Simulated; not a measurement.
# Li2VO2: magnetic order and moments, part 3 of 4

The task, for Li2VO2: find which magnetic order is lowest.

DFT PBE, scalar-relativistic, plane waves, PAW for the base; runs at other levels say so in their headings and inputs. Earlier steps stand in the parts before. Steps at another level of theory say so in their titles or inputs.

### Step 6. Magnetic start with U = 3 eV: ferromagnetic

File input.yaml:

```yaml
crystal:
  lattice:
    - [3.2301733569, 0.0, 0.0]
    - [-1.6150866784, 2.7974121857, 0.0]
    - [0.0, 0.0, 5.193099]
  atoms:
    - { symbol: Li, position: [0.3333333333, 0.6666666667, 0.134648] }
    - { symbol: Li, position: [0.6666666667, 0.3333333333, 0.865352] }
    - { symbol: V, position: [0.0, 0.0, 0.5], spin: 2.0 }
    - { symbol: O, position: [0.3333333333, 0.6666666667, 0.740153] }
    - { symbol: O, position: [0.6666666667, 0.3333333333, 0.259847] }
basis:
  ecutwfc: 420
kpoints:
  mp_grid: { grid: [12, 12, 8] }
hamiltonian:
  xc: pbe
  hubbard: { sites: [{ species: V, l: d, u_eff: 3.0 }] }
scf:
  occupations: { method: gaussian, width: 0.05 }
output:
  forces: true
  stress: true
  eigenvalues: true
  populations: true
magnetization:
  spin_polarized: true
```

Run with:

```console
> dft run input.yaml --threads 1 --pin off --max-ram 2560MiB --backend cpu --events-out ev --progress --plain --runs-dir out
```

Output:

```text
Warning: RAYON_NUM_THREADS=1 ignored (pool sized by the plan → 1); use --threads N
Li: projections on atomic orbitals take those of the free atom 1s2 2s1, of charge +0.00 (hamiltonian.pseudopotentials.projection_atoms); the dataset's partial waves leave at most 8.9e-11 of an orbital's norm unspanned inside its sphere
V: projections on atomic orbitals take those of the free atom [Ne] 3s2 3p6 3d3 4s2, of charge +0.00 (hamiltonian.pseudopotentials.projection_atoms); the dataset's partial waves leave at most 5.8e-7 of an orbital's norm unspanned inside its sphere
O: projections on atomic orbitals take those of the free atom [He] 2s2 2p4, of charge +0.00 (hamiltonian.pseudopotentials.projection_atoms); the dataset's partial waves leave at most 1.9e-8 of an orbital's norm unspanned inside its sphere
Engine: dft, aarch64-unknown-linux-gnu
Pseudopotentials: kind: paw
Pseudopotential: Li, paw, valence charge 3, recommended cutoff 420 eV (normal), Li.paw
Pseudopotential: V, paw, valence charge 13, recommended cutoff 420 eV (normal), V.paw
Pseudopotential: O, paw, valence charge 6, recommended cutoff 420 eV (normal), O.paw
Functional definition: PBE
  parameter kappa = 0.804
  parameter beta = 0.06672455060314922
  exchange = pbe_x(kappa = kappa, mu = beta*pi^2/3)
  correlation = pbe_c(beta = beta)
Crystal: 5 atoms, lattice volume = 46.925 Å³
Basis set: ecut = 420 eV, 941 PW (Γ), exchange–correlation on 48×48×72 points (8 copies of the dense FFT grid, shifted against one another)
Bands: 22, of which v1, the nominal top of the filled ones, is band 16 counted from 1 (15 counted from 0)
Symmetry: 12 space group operations
Space group: P-3m1 (ITA 164), of the structure as read, at distance tolerance 3.6e-5 Å
Magnetic group: BNS 164.85 (UNI 1315), of the structure as read, at distance tolerance 3.6e-5 Å
k-points: 131 of 1152
Non-local potential: Li, projectors of the file, l = 0: 3, l = 1: 2, l = 2: 1
Non-local potential: V, projectors of the file, l = 0: 3, l = 1: 2, l = 2: 3, l = 3: 1
Non-local potential: O, projectors of the file, l = 0: 2, l = 1: 2, l = 2: 1
PAW form: soft (Blöchl's): semilocal exchange-correlation on the pseudo side does not see the compensation charge
PAW one-centre angular grid: Li, 110 points (default); XC on 64 Gauss nodes
PAW one-centre angular grid: V, 590 points (default); XC on 64 Gauss nodes
PAW one-centre angular grid: O, 110 points (default); XC on 64 Gauss nodes
Initial density: superposition of atomic densities (chi_scale 0.1, normalization cell, long waves kept (reshape's long-wave potential 0.07 eV rms))
Starting moments: Σ|m| = 2 μB on 1 of 5 sites
Initial wavefunctions: pseudopotential atomic-orbital guess
Functional: x = pbe(κ = 0.804, μ = 0.2195149727645171), c = pbe(β = 0.06672455060314922)
SCF iter   1: F=—  HF=-4459.274211 eV  |F-HF|=—  |Δ(HF+E_count)|=         —  Δρ=1.37e-1 (↑1.37e-1 ↓4.53e-2)  dr2=1.40e1  dr2_m=1.39e0  M=3.000 μB ∫|m|=3.370 μB  β_m=1.00  ethr=3.10e-3  ⟨swp⟩=4.0  Hψ=21279  notcnv=0
preconditioner: auto → none  [insulator: Δε(μ)=0.635 eV  Ē_g=10.219 eV  σ=0.050 eV  W_gap=1.00  n_scr=10 (ndim 8)  ℏωp=23.6 eV  f_vac=0.000  D(μ)=0.00/eV (n_scr^D=0)  ε∞_Penn≈6.3]
SCF iter   2: F=—  HF=-4458.551927 eV  |F-HF|=—  |Δ(HF+E_count)|=   7.22e-1  Δρ=6.09e-2 (↑6.09e-2 ↓2.92e-2)  dr2=3.49e0  dr2_m=2.83e-1  M=2.998 μB ∫|m|=3.036 μB  β_m=0.30  ethr=3.10e-3  ⟨swp⟩=3.0  Hψ=14570  notcnv=0  defer=313
preconditioner: auto → Kerker (q_TF=auto, 2.546 Å⁻¹)  [metal: Δε(μ)=0.014 eV  Ē_g=12.532 eV  σ=0.050 eV  W_gap=0.16  n_scr=10 (ndim 8)  ℏωp=23.6 eV  f_vac=0.000  D(μ)=0.73/eV (n_scr^D=2)]
spin=Collinear: Kerker preconditioning applied to the charge; magnetization (m = ρ↑ − ρ↓) channel mixes plain (no charge-response kernel on spin).
SCF iter   3: F=—  HF=-4458.529546 eV  |F-HF|=—  |Δ(HF+E_count)|=   2.24e-2  Δρ=2.68e-2 (↑2.68e-2 ↓1.77e-2)  dr2=5.99e-1  dr2_m=5.07e-2  M=3.000 μB ∫|m|=3.073 μB  β_m=0.30  ethr=3.10e-3  ⟨swp⟩=3.3  Hψ=11403  notcnv=0  defer=307
SCF iter   4: F=—  HF=-4458.932364 eV  |F-HF|=—  |Δ(HF+E_count)|=   4.03e-1  Δρ=2.34e-2 (↑1.94e-2 ↓2.34e-2)  dr2=7.23e-1  dr2_m=9.82e-3  M=3.000 μB ∫|m|=3.101 μB  β_m=1.00  ethr=1.93e-3  ⟨swp⟩=2.4  Hψ=10825  notcnv=0  defer=310
SCF iter   5: F=—  HF=-4459.012860 eV  |F-HF|=—  |Δ(HF+E_count)|=   8.05e-2  Δρ=1.49e-2 (↑1.49e-2 ↓6.99e-3)  dr2=2.68e-1  dr2_m=1.39e-2  M=3.000 μB ∫|m|=3.049 μB  β_m=0.30  ethr=1.93e-3  ⟨swp⟩=2.7  Hψ=12022  notcnv=0  defer=317
SCF iter   6: F=—  HF=-4459.044033 eV  |F-HF|=—  |Δ(HF+E_count)|=   3.12e-2  Δρ=5.07e-3 (↑5.07e-3 ↓2.93e-3)  dr2=1.68e-2  dr2_m=2.89e-3  M=3.000 μB ∫|m|=3.051 μB  β_m=1.00  ethr=8.64e-4  ⟨swp⟩=2.3  Hψ=8977  notcnv=0  defer=317
SCF iter   7: F=—  HF=-4459.090146 eV  |F-HF|=—  |Δ(HF+E_count)|=   4.61e-2  Δρ=3.06e-3 (↑3.06e-3 ↓1.42e-3)  dr2=9.53e-3  dr2_m=5.27e-4  M=3.000 μB ∫|m|=3.054 μB  β_m=1.00  ethr=5.42e-5  ⟨swp⟩=2.1  Hψ=10411  notcnv=0  defer=317
SCF iter   8: F=—  HF=-4459.108222 eV  |F-HF|=—  |Δ(HF+E_count)|=   1.81e-2  Δρ=1.37e-3 (↑1.37e-3 ↓1.37e-3)  dr2=4.41e-3  dr2_m=2.74e-5  M=3.000 μB ∫|m|=3.049 μB  β_m=1.00  ethr=3.07e-5  ⟨swp⟩=2.0  Hψ=7865  notcnv=0  defer=317
SCF iter   9: F=—  HF=-4459.117427 eV  |F-HF|=—  |Δ(HF+E_count)|=   9.21e-3  Δρ=8.68e-4 (↑8.68e-4 ↓2.22e-4)  dr2=2.89e-4  dr2_m=8.29e-5  M=3.000 μB ∫|m|=3.043 μB  β_m=0.30  ethr=1.42e-5  ⟨swp⟩=2.0  Hψ=9806  notcnv=0  defer=317
Mixer restart at iter 9: flushing history
spin-set hold released at iteration 9 (site moments contracting): the magnetisation degrees of freedom join the quasi-Newton model from the next iteration; the mixer history was flushed
SCF iter  10: F=—  HF=-4459.122537 eV  |F-HF|=—  |Δ(HF+E_count)|=   5.11e-3  Δρ=5.75e-4 (↑5.75e-4 ↓2.11e-4)  dr2=1.07e-4  dr2_m=4.79e-5  M=3.000 μB ∫|m|=3.042 μB  β_m=0.65  ethr=9.33e-7  ⟨swp⟩=2.4  Hψ=8837  notcnv=0  defer=317
SCF iter  11: F=—  HF=-4459.127964 eV  |F-HF|=—  |Δ(HF+E_count)|=   5.43e-3  Δρ=3.30e-4 (↑3.30e-4 ↓9.20e-5)  dr2=5.51e-5  dr2_m=1.64e-5  M=3.000 μB ∫|m|=3.036 μB  β_m=0.65  ethr=3.44e-7  ⟨swp⟩=2.1  Hψ=9529  notcnv=0  defer=317
SCF iter  12: F=—  HF=-4459.127971 eV  |F-HF|=—  |Δ(HF+E_count)|=   6.88e-6  Δρ=1.34e-4 (↑1.19e-4 ↓1.34e-4)  dr2=1.04e-5  dr2_m=5.02e-6  M=3.000 μB ∫|m|=3.036 μB  β_m=0.83  ethr=1.78e-7  ⟨swp⟩=2.0  Hψ=6802  notcnv=0  defer=317
SCF iter  13: F=—  HF=-4459.127976 eV  |F-HF|=—  |Δ(HF+E_count)|=   5.66e-6  Δρ=6.55e-5 (↑6.55e-5 ↓2.60e-5)  dr2=3.51e-6  dr2_m=2.34e-7  M=3.000 μB ∫|m|=3.035 μB  β_m=0.77  ethr=3.35e-8  ⟨swp⟩=2.1  Hψ=7669  notcnv=0  defer=317
SCF iter  14: F=—  HF=-4459.127976 eV  |F-HF|=—  |Δ(HF+E_count)|=   2.66e-7  Δρ=1.40e-5 (↑1.40e-5 ↓1.09e-5)  dr2=3.33e-7  dr2_m=1.05e-8  M=3.000 μB ∫|m|=3.035 μB  β_m=0.89  ethr=1.13e-8  ⟨swp⟩=2.3  Hψ=7804  notcnv=0  defer=317
SCF iter  15: F=-4459.127976 eV  HF=-4459.127976 eV  |F-HF|=2.28e-9  |Δ(HF+E_count)|=   6.12e-8  Δρ=5.43e-6 (↑5.43e-6 ↓4.33e-6)  dr2=4.17e-8  dr2_m=3.26e-9  M=3.000 μB ∫|m|=3.035 μB  ethr=3.23e-10  ⟨swp⟩=8.2  Hψ=21951  notcnv=0
SCF 1 converged in 15 iterations: F = -4459.127976 eV  dr2 = 4.17e-8
SCF converged after 15 iterations
Magnetization: 3.0000 μB (17.0000 up, 14.0000 down)
Absolute magnetization: 3.0332 μB (∫|ρ↑−ρ↓|, with the PAW one-centre terms)
Spin contamination: 0.0086 ħ² per cell (⟨S²⟩ above its minimum at these occupations)
Per-site moments (μB) at R_I (Å): [(0.003418349520641927, 0.8146983303946451), (0.0034183495206419425, 0.8146983303946452), (2.324839082618469, 0.9254500324639074), (0.01371951206062946, 0.8146983303946452), (0.013719512060629484, 0.8146983303946451)]
Free energy (F): -4459.127976 eV
Harris-Foulkes:  -4459.127976 eV  (|F-HF|=2.28e-9)
Internal energy: -4459.127976 eV  (E = F + TS)
E sigma→0 (E₀):  -4459.127976 eV
Fermi energy:    9.827376 eV
--- Per-component energies (eV) ---
  E_band       = -376.042004
  E_kinetic    = 731.780715
  E_local      = -2185.338124  (includes V_loc(G=0)·N_el)
  E_nonlocal   = -8.607692
  E_hartree    = 886.212134
  E_xc         = -300.046575
  E_vxc        = -381.962678  (∫ρ·V_xc dr)
  E_hubbard    = 0.893212  (on-site DFT+U / exact-exchange correction)
  E_vhub       = -3.646797  (the Hubbard potential's part of the band-sum identity)
  E_paw        = -1475.505132  (= ΣΔE_a)
  E_vpaw       = -300.694048  (= ΣTr[D̂ρ^β])
  E_aug_tail   = 0.005272  (compensation charges beyond the density's cutoff)
  E_ewald      = -2108.521786
  E_smearing   = -0.000000  (= −TS)
  E_closure    = 0.000000  (closes the sum)
  Σ components = -4459.127976   (vs F -4459.127976, Δ=0.00e0)
--- Forces (eV/Å), atoms counted from 1 ---
  atom   1  Li     0.00000000     0.00000000    -0.01497823
  atom   2  Li    -0.00000000    -0.00000000     0.01497823
  atom   3  V      0.00000000     0.00000000     0.00000000
  atom   4  O     -0.00000000    -0.00000000     0.01428436
  atom   5  O      0.00000000     0.00000000    -0.01428436
  max |Σ_I F_I| component: 4.63e-17 eV/Å
--- Stress (GPa, compression-positive) ---
       -2.203109       0.000000       0.000000
       -0.000000      -2.203109       0.000000
        0.000000       0.000000      -1.073557
  P = ⅓ Tr σ = -1.8266 GPa (-18.266 kbar)
--- Band table (eV; the first three rows and the last of 262) ---
  k-point 0 ↑: bands = ["-55.1837", "-36.4918", "-36.3404", "-29.1012", "-29.0274", "-29.0274", "-9.6954", "-9.0323", "2.4608", "4.8608", "4.8608", "6.1913", "6.1913", "6.3119", "7.7740", "7.7740", "8.0578", "10.9182", "12.3495", "12.3495", "14.6883", "16.3847"]
  k-point 1 ↑: bands = ["-55.1836", "-36.4918", "-36.3403", "-29.1012", "-29.0274", "-29.0274", "-9.6851", "-9.0470", "2.5561", "4.8791", "4.8791", "6.1099", "6.1638", "6.1638", "7.7703", "7.7703", "8.0946", "11.0934", "12.3745", "12.3745", "14.5333", "16.3035"]
  k-point 2 ↑: bands = ["-55.1833", "-36.4918", "-36.3402", "-29.1011", "-29.0274", "-29.0274", "-9.6579", "-9.0847", "2.8237", "4.9267", "4.9267", "5.6218", "6.0945", "6.0945", "7.7613", "7.7613", "8.1644", "11.5471", "12.4353", "12.4353", "14.1249", "16.1022"]
  k-point 130 ↓: bands = ["-52.5728", "-36.4012", "-36.4012", "-26.5675", "-26.5675", "-26.4748", "-9.0175", "-9.0175", "4.1398", "4.1941", "4.2869", "4.2869", "5.3597", "5.3597", "13.3672", "13.3672", "13.7955", "14.1273", "14.1273", "14.4701", "17.0859", "17.0859"]
Occupation matrices written to <dir>
--- Löwdin populations: 5 sites ---
  site symbol       q [e]    m [muB]
     0     Li      2.2793     0.0044
     1     Li      2.2793     0.0044
     2      V     12.0115     2.9544
     3      O      7.0932     0.0078
     4      O      7.0932     0.0078
  spilling = 0.007856 (of n_electrons = 31.000000)
```

Run time: 25 s. Hardware: 1 thread of Arm Neoverse V2, shared host; peak memory 0.56 GiB.

This run gives -891.8256 eV/atom at zero smearing, pressure -1.83 GPa, largest force 0.015 eV/Å and a gap of 2.18 eV on the mesh. Site moments in spheres: V +2.32 μB; cell moment 3.00 μB.

### Step 7. Magnetic start with U = 3 eV: ferromagnetic, doubled cell

File input.yaml:

```yaml
crystal:
  lattice:
    - [3.2301733569, 0.0, 0.0]
    - [-1.6150866784, 2.7974121857, 5.193099]
    - [0.0, 0.0, 10.386198]
  atoms:
    - { symbol: Li, position: [0.3333333333, 0.6666666667, 0.7339906667] }
    - { symbol: Li, position: [0.6666666667, 0.3333333333, 0.2660093333] }
    - { symbol: V, position: [0.0, 0.0, 0.25], spin: 2.0 }
    - { symbol: O, position: [0.3333333333, 0.6666666667, 0.0367431667] }
    - { symbol: O, position: [0.6666666667, 0.3333333333, 0.9632568333] }
    - { symbol: Li, position: [0.3333333333, 0.6666666667, 0.2339906667] }
    - { symbol: Li, position: [0.6666666667, 0.3333333333, 0.7660093333] }
    - { symbol: V, position: [0.0, 0.0, 0.75], spin: 2.0 }
    - { symbol: O, position: [0.3333333333, 0.6666666667, 0.5367431667] }
    - { symbol: O, position: [0.6666666667, 0.3333333333, 0.4632568333] }
basis:
  ecutwfc: 420
kpoints:
  mp_grid: { grid: [12, 12, 12] }
hamiltonian:
  xc: pbe
  hubbard: { sites: [{ species: V, l: d, u_eff: 3.0 }] }
scf:
  occupations: { method: gaussian, width: 0.05 }
output:
  forces: true
  stress: true
  eigenvalues: true
  populations: true
magnetization:
  spin_polarized: true
```

Run with:

```console
> dft run input.yaml --threads 1 --pin off --max-ram 2560MiB --backend cpu --events-out ev --progress --plain --runs-dir out
```

Output:

```text
Warning: RAYON_NUM_THREADS=1 ignored (pool sized by the plan → 1); use --threads N
Error: checkpoint.write: ck already holds an earlier run's record — point checkpoint.write elsewhere, resume that run or, if it is complete, take its recorded result, or move the directory away; unasked, a fresh run replaces only a completed run, and never one that it reads
`dft run` on that run's directory resumes the run, reports it if it is complete, or says why it cannot. `--resume` on an input does so where the record shows the same inputs, and else moves that run aside where it may
```

Run time: 3.8 s. Hardware: 1 thread of Arm Neoverse V2, shared host; peak memory 0.2 GiB.


(Continued in part 4 of 4.)
